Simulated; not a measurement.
# Nb2O5: a line through an energy map

One line of a two-coordinate grid on Nb₂O₅ (C2/m, No. 12; 7 atoms in the cell): amplitude of mode 12 (294 cm⁻¹) is varied, at amplitude of mode 4 (122 cm⁻¹) = −0.121 Å.

Method: DFT PBE, scalar-relativistic, plane waves, PAW.

27 further runs of the same task are left out: 27 set aside as unsound or not needed.

### Step 1. The structure to begin with

Symmetry: C2/m, No. 12, monoclinic system. Conventional cell: a = 12.974 Å, b = 3.844 Å, c = 4.029 Å, α = 90.00°, β = 90.65°, γ = 90.00°. Nb (site symmetry m) is surrounded by 6 O at 1.78 to 2.25 Å. O (site symmetry m) has 2 Nb at 1.78 to 2.25 Å as nearest neighbours. Around O (site symmetry 2/m) lie 2 Nb at 1.91 Å. Around O (site symmetry m) lie 3 Nb at 2.00 to 2.22 Å.

As a file:

```cif
data_structure
_symmetry_space_group_name_H-M 'C2/m'
_symmetry_Int_Tables_number 12
_cell_length_a 12.9744
_cell_length_b 3.8444
_cell_length_c 4.0287
_cell_angle_alpha 90.000
_cell_angle_beta 90.646
_cell_angle_gamma 90.000
_cell_volume 200.93
loop_
_atom_site_label
_atom_site_type_symbol
_atom_site_symmetry_multiplicity
_atom_site_Wyckoff_symbol
_atom_site_fract_x
_atom_site_fract_y
_atom_site_fract_z
_atom_site_occupancy
Nb1 Nb 4 i 0.35386 0.50000 0.93231 1
O1 O 4 i 0.35237 0.50000 0.49106 1
O2 O 2 a 0.00000 0.00000 0.00000 1
O3 O 4 i 0.18467 0.50000 0.00388 1
```

It goes back to an entry of the Materials Project, which need not be the stable form.

This cell was relaxed beforehand with the same method: volume 14.35 Å³/atom, gap on the mesh 2.35 eV.

### Step 2. What is varied

The energy is mapped over two normal modes frozen in (zone-centre modes of the cell shown).

- amplitude of mode 4 (122 cm⁻¹), largest displacement: 11 values from −0.202 to 0.202 Å
- amplitude of mode 12 (294 cm⁻¹), largest displacement: 11 values from −0.140 to 0.140 Å

Nothing else is relaxed (the cell and all other modes fixed). Energies count from the relaxed high-symmetry cell. Points are written as (first, second).

The modes come from a phonon run on the reference cell, made beforehand.

Displacement patterns for an amplitude of 1 (Å):

```csv
atom,x1,y1,z1,x2,y2,z2
Nb1,-0.040,0.000,0.999,0.107,0.000,0.012
Nb2,0.040,0.000,-0.999,0.107,0.000,0.012
O3,-0.218,0.000,0.888,-0.044,0.000,-0.018
O4,0.218,0.000,-0.888,-0.044,0.000,-0.018
O5,0.000,0.000,0.000,-0.271,0.000,0.963
O6,-0.134,0.000,-0.808,-0.441,0.000,-0.532
O7,0.134,0.000,0.808,-0.441,0.000,-0.532
```

### Step 3. Grid point (−0.121 Å, −0.112 Å)

Input file input.yaml:

```yaml
crystal:
  lattice:
    - [6.4872092579, -1.9221783285, 0.0107157237]
    - [6.4872092579, 1.9221783285, 0.0107157237]
    - [-0.0520718738, 0.0, 4.0283885796]
  atoms:
    - { symbol: Nb, position: [0.8531928751, 0.8531928751, 0.9019250404] }
    - { symbol: Nb, position: [0.1449602869, 0.1449602869, 0.0974265525] }
    - { symbol: O, position: [0.8546759241, 0.8546759241, 0.4648487984] }
    - { symbol: O, position: [0.1460917525, 0.1460917525, 0.5361707535] }
    - { symbol: O, position: [0.0022320928, 0.0022320928, -0.0267740017] }
    - { symbol: O, position: [0.6898750842, 0.6898750842, 0.0429345731] }
    - { symbol: O, position: [0.3178497551, 0.3178497551, 0.9865851837] }
basis:
  ecutwfc: 520.0
kpoints:
  mp_grid: { grid: [8, 8, 8] }
hamiltonian:
  xc: pbe
  pseudopotentials: { kind: paw, paw: { folder: soft_1 } }
scf:
  occupations: { method: gaussian, width: 0.05 }
output:
  forces: true
  stress: true
  eigenvalues: true
```

Started as:

```console
$ dft run input.yaml --threads 4 --pin off --max-ram 8192MiB --backend cpu --events-out ev --progress --plain --runs-dir out
```

Log, shortened:

```text
Warning: RAYON_NUM_THREADS=4 ignored (pool sized by the plan → 4); use --threads N
[...]
Pseudopotentials: kind: paw
Pseudopotential: Nb, paw, valence charge 13, recommended cutoff 420 eV (normal), <dir>
Pseudopotential: O, paw, valence charge 6, recommended cutoff 420 eV (normal), <dir>
Functional definition: PBE
[...]
Crystal: 7 atoms, lattice volume = 100.467 Å³
Basis set: ecut = 520 eV, 2717 PW (Γ), exchange–correlation on 108×108×60 points (8 copies of the dense FFT grid, shifted against one another)
Bands: 35, of which v1, the nominal top of the filled ones, is band 28 counted from 1 (27 counted from 0)
Symmetry: 2 space group operations
Space group: Cm (ITA 8), of the structure as read, at distance tolerance 4.6e-5 Å
k-points: 150 of 512 (time reversal used)
[...]
SCF iter   1: F=—  HF=-11949.693730 eV  |F-HF|=—  |Δ(HF+E_count)|=         —  Δρ=9.54e-2  dr2=9.50e0  ethr=3.10e-3  ⟨swp⟩=6.1  Hψ=20646  notcnv=0
[...]
SCF iter  13: F=-11947.955944 eV  HF=-11947.955944 eV  |F-HF|=1.18e-9  |Δ(HF+E_count)|=   8.23e-9  Δρ=4.06e-6  dr2=1.67e-8  ethr=1.79e-10  ⟨swp⟩=4.2  Hψ=16301  notcnv=0
[...]
SCF converged after 13 iterations
Free energy (F): -11947.955944 eV
[...]
E sigma→0 (E₀):  -11947.955944 eV
Fermi energy:    7.196796 eV
[...]
--- Forces (eV/Å), atoms counted from 1 ---
  atom   1  Nb     0.42377897    -0.00000000     0.80611169
  atom   2  Nb     0.29647783     0.00000000    -0.72146475
  atom   3  O     -0.00065977    -0.00000000     0.05438225
  atom   4  O      0.05459171     0.00000000    -0.13464013
  atom   5  O     -0.16909252    -0.00000000     0.63433611
  atom   6  O     -0.37050734     0.00000000    -0.40263230
  atom   7  O     -0.23459285     0.00000000    -0.23601526
[...]
--- Stress (GPa, compression-positive) ---
       -3.856602       0.000000      -0.493747
        0.000000      -2.247061      -0.000000
       -0.493747      -0.000000       2.446711
  P = ⅓ Tr σ = -1.2190 GPa (-12.190 kbar)
--- Band table (eV; the first three rows and the last of 150) ---
[...]
```

Wall time 16 s (4 threads of Arm Neoverse V2, shared host); peak memory 0.79 GiB.

That is 179 meV from the zero.

### Step 4. Variant: eigensolver.kind davidson, spin_polarized true, accuracy high, ecutwfc left out

Edit input.yaml of step 3 so:

```diff
@@ -13,4 +13,2 @@
     - { symbol: O, position: [0.3178497551, 0.3178497551, 0.9865851837] }
-basis:
-  ecutwfc: 520.0
 kpoints:
@@ -22,5 +20,9 @@
   occupations: { method: gaussian, width: 0.05 }
+  eigensolver: { kind: davidson }
 output:
   forces: true
+  eigenvalues: true
   stress: true
-  eigenvalues: true
+magnetization:
+  spin_polarized: true
+accuracy: high
```

Started as:

```console
$ dft run input.yaml --threads 4 --pin off --max-ram 8192MiB --backend cpu --events-out ev --progress --plain --runs-dir out
```

Log:

```text
Warning: RAYON_NUM_THREADS=4 ignored (pool sized by the plan → 4); use --threads N
band count auto-derived: 38 (N_el = 56.0; filled up to band 28; 35 by the electrons, moments and atoms)
Engine: dft, aarch64-unknown-linux-gnu
Pseudopotentials: kind: paw
Pseudopotential: Nb, paw, valence charge 13, recommended cutoff 420 eV (normal), <dir>
Pseudopotential: O, paw, valence charge 6, recommended cutoff 420 eV (normal), <dir>
Functional definition: PBE
  parameter kappa = 0.804
  parameter beta = 0.06672455060314922
  exchange = pbe_x(kappa = kappa, mu = beta*pi^2/3)
  correlation = pbe_c(beta = beta)
Crystal: 7 atoms, lattice volume = 100.467 Å³
Basis set: ecut = 420 eV, 1981 PW (Γ), exchange–correlation on 108×108×64 points (8 copies of the dense FFT grid, shifted against one another)
Bands: 38, of which v1, the nominal top of the filled ones, is band 28 counted from 1 (27 counted from 0)
Symmetry: 2 space group operations
Space group: Cm (ITA 8), of the structure as read, at distance tolerance 4.6e-5 Å
k-points: 150 of 512 (time reversal used)
Non-local potential: Nb, projectors of the file, l = 0: 3, l = 1: 2, l = 2: 2, l = 3: 1
Non-local potential: O, projectors of the file, l = 0: 2, l = 1: 2, l = 2: 1
PAW form: soft (Blöchl's): semilocal exchange-correlation on the pseudo side does not see the compensation charge
PAW one-centre angular grid: Nb, 590 points (default); XC on 64 Gauss nodes
PAW one-centre angular grid: O, 110 points (default); XC on 64 Gauss nodes
Initial density: superposition of atomic densities (chi_scale 0.1, normalization cell, long waves kept (reshape's long-wave potential 0.04 eV rms))
Initial wavefunctions: pseudopotential atomic-orbital guess
Functional: x = pbe(κ = 0.804, μ = 0.2195149727645171), c = pbe(β = 0.06672455060314922)
iter 1 solved again at ethr=1.71e-2 eV; its pass at ethr=1.00e-1 eV (dr2=9.55e0 eV) is discarded
SCF iter   1: F=—  HF=-11949.670867 eV  |F-HF|=—  |Δ(HF+E_count)|=         —  Δρ=4.75e-2 (↑4.75e-2 ↓4.75e-2)  dr2=9.49e0  dr2_m=0.00e0  M=0.000 μB ∫|m|=0.000 μB  β_m=0.30  ethr=1.71e-2  ⟨swp⟩=2.0  Hψ=28256  notcnv=0
preconditioner: auto → Resta (q_TF=auto, 2.475 Å⁻¹)  ε∞=4.5  [insulator: Δε(μ)=3.664 eV  Ē_g=12.456 eV  σ=0.050 eV  W_gap=1.00  n_scr=28 (ndim 8)  ℏωp=23.4 eV  f_vac=0.090  D(μ)=0.00/eV (n_scr^D=0)  ε∞_Penn≈4.5]
spin=Collinear: Resta preconditioning applied to the charge; magnetization (m = ρ↑ − ρ↓) channel mixes plain (no charge-response kernel on spin).
SCF iter   2: F=—  HF=-11948.014378 eV  |F-HF|=—  |Δ(HF+E_count)|=    1.66e0  Δρ=2.30e-2 (↑2.30e-2 ↓2.30e-2)  dr2=1.60e0  dr2_m=0.00e0  M=0.000 μB ∫|m|=0.000 μB  β_m=0.38  ethr=1.70e-2  ⟨swp⟩=2.0  Hψ=11410  notcnv=0
SCF iter   3: F=—  HF=-11946.956440 eV  |F-HF|=—  |Δ(HF+E_count)|=    1.06e0  Δρ=2.04e-2 (↑1.48e-2 ↓2.04e-2)  dr2=6.47e-1  dr2_m=6.97e-2  M=0.684 μB ∫|m|=0.685 μB  ethr=2.85e-3  ⟨swp⟩=3.9  Hψ=13431  notcnv=0  defer=37
Mixer restart at iter 3: flushing history
SCF iter   4: F=—  HF=-11947.886100 eV  |F-HF|=—  |Δ(HF+E_count)|=         —  Δρ=1.60e-2 (↑1.60e-2 ↓1.43e-2)  dr2=3.37e-1  dr2_m=5.69e-2  M=0.000 μB ∫|m|=0.082 μB  β_m=0.38  ethr=1.16e-3  ⟨swp⟩=2.2  Hψ=22853  notcnv=0  defer=14
SCF iter   5: F=—  HF=-11947.904027 eV  |F-HF|=—  |Δ(HF+E_count)|=   1.79e-2  Δρ=1.00e-2 (↑1.00e-2 ↓9.43e-3)  dr2=1.66e-1  dr2_m=2.38e-2  M=0.000 μB ∫|m|=0.062 μB  β_m=0.69  ethr=6.02e-4  ⟨swp⟩=2.1  Hψ=22820  notcnv=0  defer=18
Mixer restart at iter 5: flushing history
SCF iter   6: F=—  HF=-11947.941966 eV  |F-HF|=—  |Δ(HF+E_count)|=         —  Δρ=3.81e-3 (↑3.81e-3 ↓3.81e-3)  dr2=4.87e-2  dr2_m=0.00e0  M=0.000 μB ∫|m|=0.000 μB  β_m=0.69  ethr=2.96e-4  ⟨swp⟩=4.1  Hψ=13812  notcnv=0  defer=60
SCF iter   7: F=—  HF=-11947.946832 eV  |F-HF|=—  |Δ(HF+E_count)|=   4.87e-3  Δρ=3.36e-3 (↑3.36e-3 ↓3.36e-3)  dr2=4.78e-2  dr2_m=0.00e0  M=0.000 μB ∫|m|=0.000 μB  β_m=0.54  ethr=8.70e-5  ⟨swp⟩=4.1  Hψ=15869  notcnv=0  defer=20
iter 8 solved again at ethr=5.11e-6 eV; its pass at ethr=8.54e-5 eV (dr2=2.86e-3 eV) is discarded
SCF iter   8: F=—  HF=-11947.938568 eV  |F-HF|=—  |Δ(HF+E_count)|=   8.26e-3  Δρ=6.22e-4 (↑6.22e-4 ↓6.22e-4)  dr2=2.72e-3  dr2_m=0.00e0  M=0.000 μB ∫|m|=0.000 μB  β_m=0.77  ethr=5.11e-6  ⟨swp⟩=3.5  Hψ=23525  notcnv=0  defer=2
SCF iter   9: F=—  HF=-11947.941507 eV  |F-HF|=—  |Δ(HF+E_count)|=   2.94e-3  Δρ=5.86e-4 (↑5.86e-4 ↓5.86e-4)  dr2=1.21e-3  dr2_m=0.00e0  M=0.000 μB ∫|m|=0.000 μB  β_m=0.60  ethr=4.85e-6  ⟨swp⟩=3.7  Hψ=12685  notcnv=0  defer=67
SCF iter  10: F=—  HF=-11947.941422 eV  |F-HF|=—  |Δ(HF+E_count)|=   8.48e-5  Δρ=1.27e-4 (↑1.27e-4 ↓1.27e-4)  dr2=5.87e-5  dr2_m=0.00e0  M=0.000 μB ∫|m|=0.000 μB  β_m=0.80  ethr=2.17e-6  ⟨swp⟩=3.2  Hψ=10779  notcnv=0  defer=19
SCF iter  11: F=—  HF=-11947.940985 eV  |F-HF|=—  |Δ(HF+E_count)|=   4.37e-4  Δρ=7.39e-5 (↑7.39e-5 ↓7.39e-5)  dr2=1.86e-5  dr2_m=0.00e0  M=0.000 μB ∫|m|=0.000 μB  β_m=0.68  ethr=1.05e-7  ⟨swp⟩=3.5  Hψ=13882  notcnv=0  defer=11
SCF iter  12: F=—  HF=-11947.940983 eV  |F-HF|=—  |Δ(HF+E_count)|=   2.10e-6  Δρ=3.11e-5 (↑3.11e-5 ↓3.11e-5)  dr2=3.78e-6  dr2_m=0.00e0  M=0.000 μB ∫|m|=0.000 μB  β_m=0.82  ethr=3.32e-8  ⟨swp⟩=2.9  Hψ=10171  notcnv=0  defer=4
SCF iter  13: F=—  HF=-11947.940984 eV  |F-HF|=—  |Δ(HF+E_count)|=   1.31e-6  Δρ=2.20e-5 (↑2.20e-5 ↓2.20e-5)  dr2=1.66e-6  dr2_m=0.00e0  M=0.000 μB ∫|m|=0.000 μB  β_m=0.73  ethr=6.75e-9  ⟨swp⟩=3.2  Hψ=12934  notcnv=0  defer=4
iter 14 met the thresholds in force, and the SCF goes on for the forces or the stress (scf.convergence.dr2_threshold)
SCF iter  14: F=-11947.940984 eV  HF=-11947.940984 eV  |F-HF|=2.38e-8  |Δ(HF+E_count)|=   2.90e-7  Δρ=3.37e-6 (↑3.37e-6 ↓3.37e-6)  dr2=3.98e-8  dr2_m=0.00e0  M=0.000 μB ∫|m|=0.000 μB  β_m=0.86  ethr=2.97e-9  ⟨swp⟩=3.2  Hψ=11230  notcnv=0  defer=4
SCF iter  15: F=—  HF=-11947.940984 eV  |F-HF|=—  |Δ(HF+E_count)|=   4.31e-8  Δρ=2.04e-6 (↑2.04e-6 ↓2.04e-6)  dr2=1.44e-8  dr2_m=0.00e0  M=0.000 μB ∫|m|=0.000 μB  β_m=0.77  ethr=7.11e-11  ⟨swp⟩=3.2  Hψ=12664  notcnv=0  defer=4
SCF iter  16: F=—  HF=-11947.940984 eV  |F-HF|=—  |Δ(HF+E_count)|=   1.88e-9  Δρ=9.47e-7 (↑9.47e-7 ↓9.47e-7)  dr2=3.52e-9  dr2_m=0.00e0  M=0.000 μB ∫|m|=0.000 μB  β_m=0.69  ethr=2.57e-11  ⟨swp⟩=3.0  Hψ=12233  notcnv=0  defer=3
SCF iter  17: F=—  HF=-11947.940984 eV  |F-HF|=—  |Δ(HF+E_count)|=  1.60e-10  Δρ=3.26e-7 (↑3.26e-7 ↓3.26e-7)  dr2=4.48e-10  dr2_m=0.00e0  M=0.000 μB ∫|m|=0.000 μB  β_m=0.70  ethr=6.28e-12  ⟨swp⟩=3.0  Hψ=10369  notcnv=0  defer=3
SCF iter  18: F=—  HF=-11947.940984 eV  |F-HF|=—  |Δ(HF+E_count)|=  8.00e-11  Δρ=1.77e-7 (↑1.77e-7 ↓1.77e-7)  dr2=1.12e-10  dr2_m=0.00e0  M=0.000 μB ∫|m|=0.000 μB  β_m=0.62  ethr=1.00e-12  ⟨swp⟩=3.0  Hψ=11936  notcnv=0
SCF iter  19: F=-11947.940984 eV  HF=-11947.940984 eV  |F-HF|=0.00e0  |Δ(HF+E_count)|=  2.91e-11  Δρ=5.15e-8 (↑5.15e-8 ↓5.15e-8)  dr2=1.12e-11  dr2_m=0.00e0  M=0.000 μB ∫|m|=0.000 μB  ethr=1.00e-12  ⟨swp⟩=2.0  Hψ=9903  notcnv=0
SCF 1 converged in 19 iterations: F = -11947.940984 eV  dr2 = 1.12e-11
  Residual-converged pass: ⟨swp⟩=3.0  Hψ=12038  notcnv=0  max |occ|·‖R‖ = 1.7e-7 eV (tolerance 1.8e-7 eV)  dr2=1.18e-11  dr2_m=0.00e0  dr2_onsite=3.72e-13  max |Δocc| = 1.8e-235
SCF converged after 19 iterations
Magnetization: 0.0000 μB (28.0000 up, 28.0000 down)
Absolute magnetization: 0.0000 μB (∫|ρ↑−ρ↓|)
Spin contamination: 0.0000 ħ² per cell (⟨S²⟩ above its minimum at these occupations)
Per-site moments (μB) at R_I (Å): [(0.0, 0.7264875975793199), (0.0, 0.7290835374759502), (0.0, 0.7264875975793199), (0.0, 0.7290835374759502), (0.0, 0.7890196187387718), (0.0, 0.8337644031805777), (0.0, 0.8275639186321637)]
Free energy (F): -11947.940984 eV
Harris-Foulkes:  -11947.940984 eV  (|F-HF|=0.00e0)
Internal energy: -11947.940984 eV  (E = F + TS)
E sigma→0 (E₀):  -11947.940984 eV
Fermi energy:    7.196618 eV
--- Per-component energies (eV) ---
  E_band       = -494.487530
  E_kinetic    = 1581.934957
  E_local      = -4609.036897  (includes V_loc(G=0)·N_el)
  E_nonlocal   = 441.046597
  E_hartree    = 1696.593697
  E_xc         = -687.448362
  E_vxc        = -854.862761  (∫ρ·V_xc dr)
  E_paw        = -6973.722334  (= ΣΔE_a)
  E_vpaw       = -446.760654  (= ΣTr[D̂ρ^β])
  E_aug_tail   = 0.003869  (compensation charges beyond the density's cutoff)
  E_ewald      = -3397.312512
  E_smearing   = -0.000000  (= −TS)
  E_closure    = 0.000000  (closes the sum)
  Σ components = -11947.940984   (vs F -11947.940984, Δ=0.00e0)
--- Forces (eV/Å), atoms counted from 1 ---
  atom   1  Nb     0.42396289    -0.00000000     0.80714941
  atom   2  Nb     0.29645318     0.00000000    -0.72236936
  atom   3  O     -0.00053008    -0.00000000     0.05404159
  atom   4  O      0.05456950     0.00000000    -0.13394621
  atom   5  O     -0.16918532    -0.00000000     0.63425443
  atom   6  O     -0.37063611     0.00000000    -0.40269691
  atom   7  O     -0.23463423     0.00000000    -0.23643259
  max |Σ_I F_I| component: 3.59e-7 eV/Å
--- Stress (GPa, compression-positive) ---
       -3.857912       0.000000      -0.493513
        0.000000      -2.249841      -0.000000
       -0.493513      -0.000000       2.452478
  P = ⅓ Tr σ = -1.2184 GPa (-12.184 kbar)
--- Band table (eV; the first three rows and the last of 300) ---
  k-point 0 ↑: bands = ["-48.7203", "-48.6394", "-24.9944", "-24.9669", "-24.8958", "-24.8029", "-24.7136", "-24.7081", "-11.5574", "-10.9006", "-10.4559", "-10.2881", "-10.2054", "1.5962", "1.6522", "1.8487", "3.4201", "3.5560", "3.7011", "3.9466", "4.1290", "4.3583", "4.4798", "4.6650", "4.6981", "4.8851", "5.0158", "5.2968", "8.6574", "9.0689", "9.5325", "10.5395", "10.8403", "11.2170", "11.2425", "12.3377", "12.6380", "12.9876"]
  k-point 1 ↑: bands = ["-48.7201", "-48.6392", "-24.9952", "-24.9824", "-24.9110", "-24.8022", "-24.7133", "-24.7076", "-11.5338", "-10.8958", "-10.3839", "-10.1785", "-10.1460", "1.5772", "1.6363", "1.8035", "2.9970", "3.4048", "3.4085", "3.9234", "4.0188", "4.2651", "4.4506", "4.5555", "4.6871", "4.7464", "5.0358", "5.1864", "8.8489", "9.3116", "9.7553", "10.6420", "10.9072", "11.2574", "11.4637", "12.4110", "12.8506", "13.3066"]
  k-point 2 ↑: bands = ["-48.7197", "-48.6388", "-25.0229", "-24.9965", "-24.9446", "-24.8007", "-24.7124", "-24.7062", "-11.4875", "-10.8867", "-10.3100", "-9.9292", "-9.8382", "1.4936", "1.5951", "1.6481", "2.3862", "2.5257", "3.0313", "3.3499", "3.6558", "4.0606", "4.3258", "4.3431", "4.7012", "4.8941", "4.9035", "5.5008", "9.2239", "9.8910", "10.2589", "10.9521", "11.0879", "11.3394", "11.9796", "12.5008", "12.9231", "14.3241"]
  k-point 149 ↓: bands = ["-48.7187", "-48.6384", "-25.0817", "-25.0229", "-24.8875", "-24.8006", "-24.7912", "-24.7020", "-11.3440", "-10.8940", "-10.3624", "-9.4393", "-9.3304", "0.9182", "1.0039", "1.1708", "1.4459", "2.1406", "2.6921", "3.0851", "3.5525", "3.6431", "3.8371", "4.4552", "4.7551", "4.7626", "5.1415", "6.0124", "9.3331", "10.7001", "10.7825", "11.1965", "11.2804", "11.7065", "11.8711", "13.4795", "14.2750", "14.7911"]
```

Run time: 35 s. Hardware: 4 threads of Arm Neoverse V2, shared host; peak memory 0.79 GiB.

```csv
run,ending,energy change,pressure (GPa),gap (eV),force (eV/Å),cycles,time
step 3,converged,0,-1.2,2.30,0.91,13,16 s
variant,converged,+2.1 meV/atom,-1.2,2.30,0.91,19,35 s
```

Changing the solver, spin polarisation, accuracy level and cutoff moves the energy by +2.1 meV/atom. Cost: 19 SCF cycles against 13, 35 s against 16 s.

### Step 5. Grid point (−0.121 Å, −0.084 Å)

Input file input.yaml:

```yaml
crystal:
  lattice:
    - [6.4872092579, -1.9221783285, 0.0107157237]
    - [6.4872092579, 1.9221783285, 0.0107157237]
    - [-0.0520718738, 0.0, 4.0283885796]
  atoms:
    - { symbol: Nb, position: [0.8534237299, 0.8534237299, 0.9020060913] }
    - { symbol: Nb, position: [0.1451911417, 0.1451911417, 0.0975076034] }
    - { symbol: O, position: [0.8545799645, 0.8545799645, 0.4647213544] }
    - { symbol: O, position: [0.1459957929, 0.1459957929, 0.5360433095] }
    - { symbol: O, position: [0.0016740696, 0.0016740696, -0.0200805012] }
    - { symbol: O, position: [0.6889094793, 0.6889094793, 0.0392446035] }
    - { symbol: O, position: [0.3168841502, 0.3168841502, 0.9828952141] }
basis:
  ecutwfc: 520.0
kpoints:
  mp_grid: { grid: [8, 8, 8] }
hamiltonian:
  xc: pbe
  pseudopotentials: { kind: paw, paw: { folder: soft_1 } }
scf:
  occupations: { method: gaussian, width: 0.05 }
output:
  forces: true
  stress: true
  eigenvalues: true
```

Started as:

```console
$ dft run input.yaml --threads 4 --pin off --max-ram 8192MiB --backend cpu --events-out ev --progress --plain --runs-dir out
```

Log, shortened:

```text
Warning: RAYON_NUM_THREADS=4 ignored (pool sized by the plan → 4); use --threads N
[...]
Pseudopotentials: kind: paw
Pseudopotential: Nb, paw, valence charge 13, recommended cutoff 420 eV (normal), <dir>
Pseudopotential: O, paw, valence charge 6, recommended cutoff 420 eV (normal), <dir>
Functional definition: PBE
[...]
Crystal: 7 atoms, lattice volume = 100.467 Å³
Basis set: ecut = 520 eV, 2717 PW (Γ), exchange–correlation on 108×108×60 points (8 copies of the dense FFT grid, shifted against one another)
Bands: 35, of which v1, the nominal top of the filled ones, is band 28 counted from 1 (27 counted from 0)
Symmetry: 2 space group operations
Space group: Cm (ITA 8), of the structure as read, at distance tolerance 4.6e-5 Å
k-points: 150 of 512 (time reversal used)
[...]
SCF iter   1: F=—  HF=-11949.728808 eV  |F-HF|=—  |Δ(HF+E_count)|=         —  Δρ=9.55e-2  dr2=9.50e0  ethr=3.10e-3  ⟨swp⟩=6.1  Hψ=20681  notcnv=0
[...]
SCF iter  12: F=-11947.988727 eV  HF=-11947.988727 eV  |F-HF|=2.65e-8  |Δ(HF+E_count)|=   3.14e-7  Δρ=8.58e-6  dr2=6.90e-8  ethr=1.79e-10  ⟨swp⟩=6.3  Hψ=18556  notcnv=0
[...]
SCF converged after 12 iterations
Free energy (F): -11947.988727 eV
[...]
E sigma→0 (E₀):  -11947.988727 eV
Fermi energy:    7.196251 eV
[...]
--- Forces (eV/Å), atoms counted from 1 ---
  atom   1  Nb     0.32264154    -0.00000000     0.79344768
  atom   2  Nb     0.21798869     0.00000000    -0.72930199
  atom   3  O     -0.00260452    -0.00000000     0.05393380
  atom   4  O      0.04220115     0.00000000    -0.11388689
  atom   5  O     -0.12722734    -0.00000000     0.47397409
  atom   6  O     -0.27723748     0.00000000    -0.32314076
  atom   7  O     -0.17577610     0.00000000    -0.15524398
[...]
--- Stress (GPa, compression-positive) ---
       -3.852771       0.000000      -0.427367
        0.000000      -2.184242      -0.000000
       -0.427367      -0.000000       2.492141
  P = ⅓ Tr σ = -1.1816 GPa (-11.816 kbar)
--- Band table (eV; the first three rows and the last of 150) ---
[...]
```

Wall time 15 s (4 threads of Arm Neoverse V2, shared host); peak memory 0.79 GiB.

Energy on the map's scale: 146 meV.

[end of part 1 of 2]
